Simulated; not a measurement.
# CsMgF3: an energy map of one atom

Aim: for CsMgF3, map the energy of atom 1 (Cs) over a plane.

Method: DFT PBEsol, scalar-relativistic, plane waves, PAW.

## 1. The system as given

Symmetry: Pm-3m, No. 221, cubic system. Conventional cell: a = 4.252 Å, b = 4.252 Å, c = 4.252 Å, α = 90.00°, β = 90.00°, γ = 90.00°. Cs (site symmetry m-3m) is surrounded by 12 F at 3.01 Å. Around Mg (site symmetry m-3m) lie 6 F at 2.13 Å. F (site symmetry 4/mmm) is surrounded by 2 Mg at 2.13 Å and 4 Cs at 3.01 Å.

Coordinates:

```
Cs Mg F
1.0
     4.25231    0.00000    0.00000
     0.00000    4.25231    0.00000
     0.00000    0.00000    4.25231
Cs Mg F
1 1 3
Direct
  0.00000 0.00000 0.00000
  0.50000 0.50000 0.50000
  0.00000 0.50000 0.50000
  0.50000 0.00000 0.50000
  0.50000 0.50000 0.00000
```

It goes back to an entry of the Materials Project, which need not be the stable form.

The cell is taken as given, not relaxed at this level.

## 2. The reference cell

The reference gives a free energy of -9906.7732 eV, pressure -3.17 GPa, largest force 0.000 eV/Å and gap on the mesh 6.54 eV. It was computed beforehand with the settings of the runs below.

## 3. Next: an energy map of one atom

Atom 1 (Cs) is moved by p along (0.707, 0.707, 0.000) and q along (0.000, 0.000, 1.000) (Å), all else fixed; its images in the other cells move with it. Points alike by symmetry are run once.

## 4. Point p = -0.200, q = -0.200

File input.yaml:

```yaml
crystal:
  lattice:
    - [4.252307, 0.0, 0.0]
    - [0.0, 4.252307, 0.0]
    - [0.0, 0.0, 4.252307]
  atoms:
    - { symbol: Cs, position: [-0.0332575602, -0.0332575602, -0.0470332928] }
    - { symbol: Mg, position: [0.5, 0.5, 0.5] }
    - { symbol: F, position: [0.0, 0.5, 0.5] }
    - { symbol: F, position: [0.5, 0.0, 0.5] }
    - { symbol: F, position: [0.5, 0.5, 0.0] }
basis:
  ecutwfc: 420
kpoints:
  mp_grid: { grid: [6, 6, 6] }
hamiltonian:
  xc: pbesol
scf:
  occupations: { method: gaussian, width: 0.05 }
output:
  forces: true
  stress: true
  eigenvalues: true
```

The log of the run, cut to the lines that bear on the results:

```text
Warning: RAYON_NUM_THREADS=1 ignored (pool sized by the plan → 1); use --threads N
[...]
Pseudopotentials: kind: paw
Pseudopotential: Cs, paw, valence charge 9, recommended cutoff 420 eV (normal), Cs.paw
Pseudopotential: Mg, paw, valence charge 10, recommended cutoff 420 eV (normal), Mg.paw
Pseudopotential: F, paw, valence charge 7, recommended cutoff 420 eV (normal), F.paw
Functional definition: PBEsol
[...]
Crystal: 5 atoms, lattice volume = 76.891 Å³
Basis set: ecut = 420 eV, 1503 PW (Γ), exchange–correlation on 60×60×60 points (8 copies of the dense FFT grid, shifted against one another)
Bands: 25, of which v1, the nominal top of the filled ones, is band 20 counted from 1 (19 counted from 0)
Symmetry: 2 space group operations
Space group: Cm (ITA 8), of the structure as read, at distance tolerance 4.3e-5 Å
k-points: 68 of 216 (time reversal used)
[...]
SCF iter   1: F=—  HF=-9906.651046 eV  |F-HF|=—  |Δ(HF+E_count)|=         —  Δρ=1.28e-2  dr2=8.01e-2  ethr=1.77e-3  ⟨swp⟩=6.6  Hψ=8734  notcnv=0
[...]
SCF iter   6: F=-9906.627877 eV  HF=-9906.627877 eV  |F-HF|=4.45e-8  |Δ(HF+E_count)|=   6.49e-7  Δρ=1.14e-5  dr2=4.77e-8  ethr=2.50e-10  ⟨swp⟩=6.9  Hψ=7470  notcnv=0
[...]
SCF converged after 6 iterations
Free energy (F): -9906.627877 eV
[...]
E sigma→0 (E₀):  -9906.627877 eV
Fermi energy:    6.559320 eV
[...]
--- Forces (eV/Å), atoms counted from 1 ---
  atom   1  Cs     0.55183071     0.55183071     0.76240284
  atom   2  Mg    -0.17443358    -0.17443358    -0.24004539
  atom   3  F     -0.04042717    -0.18065286    -0.23059231
  atom   4  F     -0.18065286    -0.04042717    -0.23059231
  atom   5  F     -0.15631751    -0.15631751    -0.06115238
[...]
--- Stress (GPa, compression-positive) ---
       -2.053447       0.392744       0.585791
        0.392744      -2.053447       0.585791
        0.585791       0.585791      -2.136691
  P = ⅓ Tr σ = -2.0812 GPa (-20.812 kbar)
--- Band table (eV; the first three rows and the last of 68) ---
  k-point 0: bands = ["-68.2877", "-35.2337", "-35.2317", "-35.2306", "-16.6317", "-16.0281", "-16.0106", "-13.2992", "-0.9657", "-0.8734", "-0.8313", "1.5280", "1.5388", "1.6092", "2.5234", "2.5323", "2.5679", "3.2172", "3.2474", "3.3219", "9.7968", "11.8808", "11.8951", "14.5457"]
[...]
```

Run time: 15 s. Hardware: 1 thread of an Arm CPU, shared host; peak memory 0.41 GiB.

## 5. Point p = -0.200, q = 0.000

input.yaml, as its differences from that of step 4:

```diff
@@ -6,3 +6,3 @@
   atoms:
-    - { symbol: Cs, position: [-0.0332575602, -0.0332575602, -0.0470332928] }
+    - { symbol: Cs, position: [-0.0332575602, -0.0332575602, 0.0] }
     - { symbol: Mg, position: [0.5, 0.5, 0.5] }
```

The log of the run, cut to the lines that bear on the results:

```text
Warning: RAYON_NUM_THREADS=1 ignored (pool sized by the plan → 1); use --threads N
[...]
Pseudopotentials: kind: paw
Pseudopotential: Cs, paw, valence charge 9, recommended cutoff 420 eV (normal), Cs.paw
Pseudopotential: Mg, paw, valence charge 10, recommended cutoff 420 eV (normal), Mg.paw
Pseudopotential: F, paw, valence charge 7, recommended cutoff 420 eV (normal), F.paw
Functional definition: PBEsol
[...]
Crystal: 5 atoms, lattice volume = 76.891 Å³
Basis set: ecut = 420 eV, 1503 PW (Γ), exchange–correlation on 60×60×60 points (8 copies of the dense FFT grid, shifted against one another)
Bands: 25, of which v1, the nominal top of the filled ones, is band 20 counted from 1 (19 counted from 0)
Symmetry: 4 space group operations
Space group: Amm2 (ITA 38), of the structure as read, at distance tolerance 4.3e-5 Å
k-points: 52 of 216 (time reversal used)
[...]
SCF iter   1: F=—  HF=-9906.726496 eV  |F-HF|=—  |Δ(HF+E_count)|=         —  Δρ=1.29e-2  dr2=8.12e-2  ethr=1.77e-3  ⟨swp⟩=6.7  Hψ=6637  notcnv=0
[...]
SCF iter   7: F=-9906.703009 eV  HF=-9906.703009 eV  |F-HF|=1.48e-8  |Δ(HF+E_count)|=   3.41e-8  Δρ=7.00e-6  dr2=2.15e-8  ethr=2.50e-10  ⟨swp⟩=4.2  Hψ=4392  notcnv=0
[...]
SCF converged after 7 iterations
Free energy (F): -9906.703009 eV
[...]
E sigma→0 (E₀):  -9906.703009 eV
Fermi energy:    6.543759 eV
[...]
--- Forces (eV/Å), atoms counted from 1 ---
  atom   1  Cs     0.51097467     0.51097467     0.00000000
  atom   2  Mg    -0.16734453    -0.16734453     0.00000000
  atom   3  F     -0.04630736    -0.13665281     0.00000000
  atom   4  F     -0.13665281    -0.04630736     0.00000000
  atom   5  F     -0.16066592    -0.16066592     0.00000000
[...]
--- Stress (GPa, compression-positive) ---
       -2.661344       0.426905       0.000000
        0.426905      -2.661344       0.000000
        0.000000       0.000000      -2.588313
  P = ⅓ Tr σ = -2.6370 GPa (-26.370 kbar)
--- Band table (eV; the first three rows and the last of 52) ---
[... band rows left out ...]
[...]
```

It took 13 s on 1 thread of an Arm CPU, shared host; peak memory 0.39 GiB.

## 6. p = 0.000, q = -0.200

input.yaml, as its differences from that of step 5:

```diff
@@ -6,3 +6,3 @@
   atoms:
-    - { symbol: Cs, position: [-0.0332575602, -0.0332575602, 0.0] }
+    - { symbol: Cs, position: [0.0, 0.0, -0.0470332928] }
     - { symbol: Mg, position: [0.5, 0.5, 0.5] }
```

The log of the run, cut to the lines that bear on the results:

```text
[...]
SCF converged after 7 iterations
Free energy (F): -9906.703983 eV
[...]
E sigma→0 (E₀):  -9906.703983 eV
Fermi energy:    6.543901 eV
[...]
--- Forces (eV/Å), atoms counted from 1 ---
  atom   1  Cs     0.00000000     0.00000000     0.70288437
  atom   2  Mg    -0.00000000     0.00000000    -0.23020464
  atom   3  F      0.00000000     0.00000000    -0.20203422
  atom   4  F     -0.00000000     0.00000000    -0.20203422
  atom   5  F      0.00000000     0.00000000    -0.06860650
[...]
--- Stress (GPa, compression-positive) ---
       -2.582684       0.000000      -0.000000
        0.000000      -2.582684       0.000000
       -0.000000       0.000000      -2.760670
  P = ⅓ Tr σ = -2.6420 GPa (-26.420 kbar)
--- Band table (eV; the first three rows and the last of 40) ---
  k-point 0: bands = ["-68.2647", "-35.2096", "-35.2096", "-35.2074", "-16.6043", "-16.0159", "-15.9816", "-13.3289", "-0.9112", "-0.9112", "-0.8412", "1.5680", "1.5729", "1.5729", "2.5545", "2.5725", "2.5725", "3.2335", "3.2830", "3.2830", "9.8045", "11.8150", "11.8471", "14.5197"]
[...]
```

Wall time 10 s (1 thread of an Arm CPU, shared host); peak memory 0.37 GiB.

## 7. Point p = -0.200, q = -0.100

input.yaml, as its differences from that of step 6:

```diff
@@ -6,3 +6,3 @@
   atoms:
-    - { symbol: Cs, position: [0.0, 0.0, -0.0470332928] }
+    - { symbol: Cs, position: [-0.0332575602, -0.0332575602, -0.0235166464] }
     - { symbol: Mg, position: [0.5, 0.5, 0.5] }
```

The log of the run, cut to the lines that bear on the results:

```text
Warning: RAYON_NUM_THREADS=1 ignored (pool sized by the plan → 1); use --threads N
[...]
Pseudopotentials: kind: paw
Pseudopotential: Cs, paw, valence charge 9, recommended cutoff 420 eV (normal), Cs.paw
Pseudopotential: Mg, paw, valence charge 10, recommended cutoff 420 eV (normal), Mg.paw
Pseudopotential: F, paw, valence charge 7, recommended cutoff 420 eV (normal), F.paw
Functional definition: PBEsol
[...]
Crystal: 5 atoms, lattice volume = 76.891 Å³
Basis set: ecut = 420 eV, 1503 PW (Γ), exchange–correlation on 60×60×60 points (8 copies of the dense FFT grid, shifted against one another)
Bands: 25, of which v1, the nominal top of the filled ones, is band 20 counted from 1 (19 counted from 0)
Symmetry: 2 space group operations
Space group: Cm (ITA 8), of the structure as read, at distance tolerance 4.3e-5 Å
k-points: 68 of 216 (time reversal used)
[...]
SCF iter   1: F=—  HF=-9906.707817 eV  |F-HF|=—  |Δ(HF+E_count)|=         —  Δρ=1.29e-2  dr2=8.08e-2  ethr=1.77e-3  ⟨swp⟩=6.6  Hψ=8712  notcnv=0
[...]
SCF iter   6: F=-9906.684435 eV  HF=-9906.684435 eV  |F-HF|=6.67e-8  |Δ(HF+E_count)|=   6.68e-7  Δρ=1.37e-5  dr2=7.40e-8  ethr=2.50e-10  ⟨swp⟩=6.9  Hψ=7532  notcnv=0
[...]
SCF converged after 6 iterations
Free energy (F): -9906.684435 eV
[...]
E sigma→0 (E₀):  -9906.684435 eV
Fermi energy:    6.552995 eV
[...]
--- Forces (eV/Å), atoms counted from 1 ---
  atom   1  Cs     0.52111509     0.52111509     0.37288183
  atom   2  Mg    -0.16912513    -0.16912513    -0.12125179
  atom   3  F     -0.04487936    -0.14752720    -0.11043445
  atom   4  F     -0.14752720    -0.04487936    -0.11043445
  atom   5  F     -0.15957069    -0.15957069    -0.03076530
[...]
--- Stress (GPa, compression-positive) ---
       -2.511092       0.418461       0.288340
        0.418461      -2.511092       0.288340
        0.288340       0.288340      -2.473362
  P = ⅓ Tr σ = -2.4985 GPa (-24.985 kbar)
--- Band table (eV; the first three rows and the last of 68) ---
[... band rows left out ...]
[...]
```

Run time: 15 s. Hardware: 1 thread of an Arm CPU, shared host; peak memory 0.41 GiB.

## 8. At p = -0.100, q = -0.200

input.yaml, as its differences from that of step 7:

```diff
@@ -6,3 +6,3 @@
   atoms:
-    - { symbol: Cs, position: [-0.0332575602, -0.0332575602, -0.0235166464] }
+    - { symbol: Cs, position: [-0.0166287801, -0.0166287801, -0.0470332928] }
     - { symbol: Mg, position: [0.5, 0.5, 0.5] }
```

The log of the run, cut to the lines that bear on the results:

```text
[...]
SCF converged after 7 iterations
Free energy (F): -9906.685318 eV
[...]
E sigma→0 (E₀):  -9906.685318 eV
Fermi energy:    6.548792 eV
[...]
--- Forces (eV/Å), atoms counted from 1 ---
  atom   1  Cs     0.26566286     0.26566286     0.71795124
  atom   2  Mg    -0.08628345    -0.08628345    -0.23264146
  atom   3  F     -0.02153629    -0.08939556    -0.20920959
  atom   4  F     -0.08939556    -0.02153629    -0.20920959
  atom   5  F     -0.06844213    -0.06844213    -0.06688976
[...]
--- Stress (GPa, compression-positive) ---
       -2.452097       0.096640       0.299530
        0.096640      -2.452097       0.299530
        0.299530       0.299530      -2.605394
  P = ⅓ Tr σ = -2.5032 GPa (-25.032 kbar)
--- Band table (eV; the first three rows and the last of 68) ---
  k-point 0: bands = ["-68.2703", "-35.2155", "-35.2150", "-35.2131", "-16.6111", "-16.0191", "-15.9888", "-13.3215", "-0.9271", "-0.9017", "-0.8361", "1.5508", "1.5644", "1.5895", "2.5451", "2.5618", "2.5728", "3.2269", "3.2740", "3.2950", "9.8026", "11.8318", "11.8591", "14.5295"]
[...]
```

Run time: 18 s. Hardware: 1 thread of an Arm CPU, shared host; peak memory 0.41 GiB.

## 9. Point p = -0.100, q = 0.000

input.yaml, as its differences from that of step 8:

```diff
@@ -6,3 +6,3 @@
   atoms:
-    - { symbol: Cs, position: [-0.0166287801, -0.0166287801, -0.0470332928] }
+    - { symbol: Cs, position: [-0.0166287801, -0.0166287801, 0.0] }
     - { symbol: Mg, position: [0.5, 0.5, 0.5] }
```

The log of the run, cut to the lines that bear on the results:

```text
[...]
SCF converged after 6 iterations
Free energy (F): -9906.756053 eV
[...]
E sigma→0 (E₀):  -9906.756053 eV
Fermi energy:    6.542948 eV
[...]
--- Forces (eV/Å), atoms counted from 1 ---
  atom   1  Cs     0.24463393     0.24463393     0.00000000
  atom   2  Mg    -0.08279792    -0.08279792     0.00000000
  atom   3  F     -0.02414788    -0.06736085     0.00000000
  atom   4  F     -0.06736085    -0.02414788     0.00000000
  atom   5  F     -0.07032306    -0.07032306     0.00000000
[...]
--- Stress (GPa, compression-positive) ---
       -3.046567       0.105076       0.000000
        0.105076      -3.046567       0.000000
        0.000000       0.000000      -3.027173
  P = ⅓ Tr σ = -3.0401 GPa (-30.401 kbar)
--- Band table (eV; the first three rows and the last of 52) ---
  k-point 0: bands = ["-68.2486", "-35.1930", "-35.1929", "-35.1926", "-16.5826", "-15.9869", "-15.9829", "-13.3514", "-0.8918", "-0.8907", "-0.8758", "1.5736", "1.5791", "1.5830", "2.5825", "2.5874", "2.5884", "3.2636", "3.2755", "3.2755", "9.8101", "11.7829", "11.7868", "14.5465"]
[...]
```

It took 12 s on 1 thread of an Arm CPU, shared host; peak memory 0.39 GiB.

## 10. At p = 0.000, q = -0.100

input.yaml, as its differences from that of step 9:

```diff
@@ -6,3 +6,3 @@
   atoms:
-    - { symbol: Cs, position: [-0.0166287801, -0.0166287801, 0.0] }
+    - { symbol: Cs, position: [0.0, 0.0, -0.0235166464] }
     - { symbol: Mg, position: [0.5, 0.5, 0.5] }
```

The log of the run, cut to the lines that bear on the results:

```text
Warning: RAYON_NUM_THREADS=1 ignored (pool sized by the plan → 1); use --threads N
[...]
Pseudopotentials: kind: paw
Pseudopotential: Cs, paw, valence charge 9, recommended cutoff 420 eV (normal), Cs.paw
Pseudopotential: Mg, paw, valence charge 10, recommended cutoff 420 eV (normal), Mg.paw
Pseudopotential: F, paw, valence charge 7, recommended cutoff 420 eV (normal), F.paw
Functional definition: PBEsol
[...]
Crystal: 5 atoms, lattice volume = 76.891 Å³
Basis set: ecut = 420 eV, 1503 PW (Γ), exchange–correlation on 60×60×60 points (8 copies of the dense FFT grid, shifted against one another)
Bands: 25, of which v1, the nominal top of the filled ones, is band 20 counted from 1 (19 counted from 0)
Symmetry: 8 space group operations
Space group: P4mm (ITA 99), of the structure as read, at distance tolerance 4.3e-5 Å
k-points: 40 of 216 (time reversal used)
[...]
SCF iter   1: F=—  HF=-9906.779710 eV  |F-HF|=—  |Δ(HF+E_count)|=         —  Δρ=1.29e-2  dr2=8.18e-2  ethr=1.77e-3  ⟨swp⟩=6.7  Hψ=5050  notcnv=0
[...]
SCF iter   6: F=-9906.756112 eV  HF=-9906.756112 eV  |F-HF|=2.81e-8  |Δ(HF+E_count)|=   7.11e-7  Δρ=9.73e-6  dr2=3.47e-8  ethr=2.50e-10  ⟨swp⟩=6.7  Hψ=4327  notcnv=0
[...]
SCF converged after 6 iterations
Free energy (F): -9906.756112 eV
[...]
E sigma→0 (E₀):  -9906.756112 eV
Fermi energy:    6.542987 eV
[...]
--- Forces (eV/Å), atoms counted from 1 ---
  atom   1  Cs     0.00000000     0.00000000     0.34357506
  atom   2  Mg    -0.00000000     0.00000000    -0.11628382
  atom   3  F      0.00000000     0.00000000    -0.09637014
  atom   4  F     -0.00000000     0.00000000    -0.09637014
  atom   5  F      0.00000000     0.00000000    -0.03453910
[...]
--- Stress (GPa, compression-positive) ---
       -3.026792       0.000000      -0.000000
        0.000000      -3.026792       0.000000
       -0.000000       0.000000      -3.067617
  P = ⅓ Tr σ = -3.0404 GPa (-30.404 kbar)
--- Band table (eV; the first three rows and the last of 40) ---
[... band rows left out ...]
[...]
```

It took 8.8 s on 1 thread of an Arm CPU, shared host; peak memory 0.37 GiB.

## 11. Results of the scan

Energy above the undisturbed cell in eV/cell; points alike by symmetry are filled in, and a dash was not computed:

```csv
p \ q,-0.200,-0.100,0.000,0.100,0.200
-0.200,0.145,0.089,0.070,0.089,0.145
-0.100,0.088,–,0.017,–,0.088
0.000,0.069,0.017,0.000,0.017,0.069
0.100,0.088,–,0.017,–,0.088
0.200,0.145,0.089,0.070,0.089,0.145
```

Pressure in GPa:

| p \ q | -0.200 | -0.100 | 0.000 | 0.100 | 0.200 |
| --- | --- | --- | --- | --- | --- |
| -0.200 | -2.1 | -2.5 | -2.6 | -2.5 | -2.1 |
| -0.100 | -2.5 | – | -3.0 | – | -2.5 |
| 0.000 | -2.6 | -3.0 | -3.2 | -3.0 | -2.6 |
| 0.100 | -2.5 | – | -3.0 | – | -2.5 |
| 0.200 | -2.1 | -2.5 | -2.6 | -2.5 | -2.1 |

Gap on the mesh in eV:

| p \ q | -0.200 | -0.100 | 0.000 | 0.100 | 0.200 |
| --- | --- | --- | --- | --- | --- |
| -0.200 | 6.47 | 6.50 | 6.52 | 6.50 | 6.47 |
| -0.100 | 6.51 | – | 6.53 | – | 6.51 |
| 0.000 | 6.52 | 6.53 | 6.54 | 6.53 | 6.52 |
| 0.100 | 6.51 | – | 6.53 | – | 6.51 |
| 0.200 | 6.47 | 6.50 | 6.52 | 6.50 | 6.47 |

## 12. Outcome

| quantity | value |
| --- | --- |
| highest point | 0.145 eV/cell at (p, q) = (-0.200, -0.200) |
| lowest point away from the origin | 0.017 eV/cell at (0.000, -0.100) |

No computed point lies below the origin. Read as harmonic, the points at ±0.100 Å give force constants of 3.43 eV/Å² along p and 3.42 eV/Å² along q, so the site is nearly isotropic in this plane. The gap on the mesh runs from 6.47 to 6.54 eV over the map.
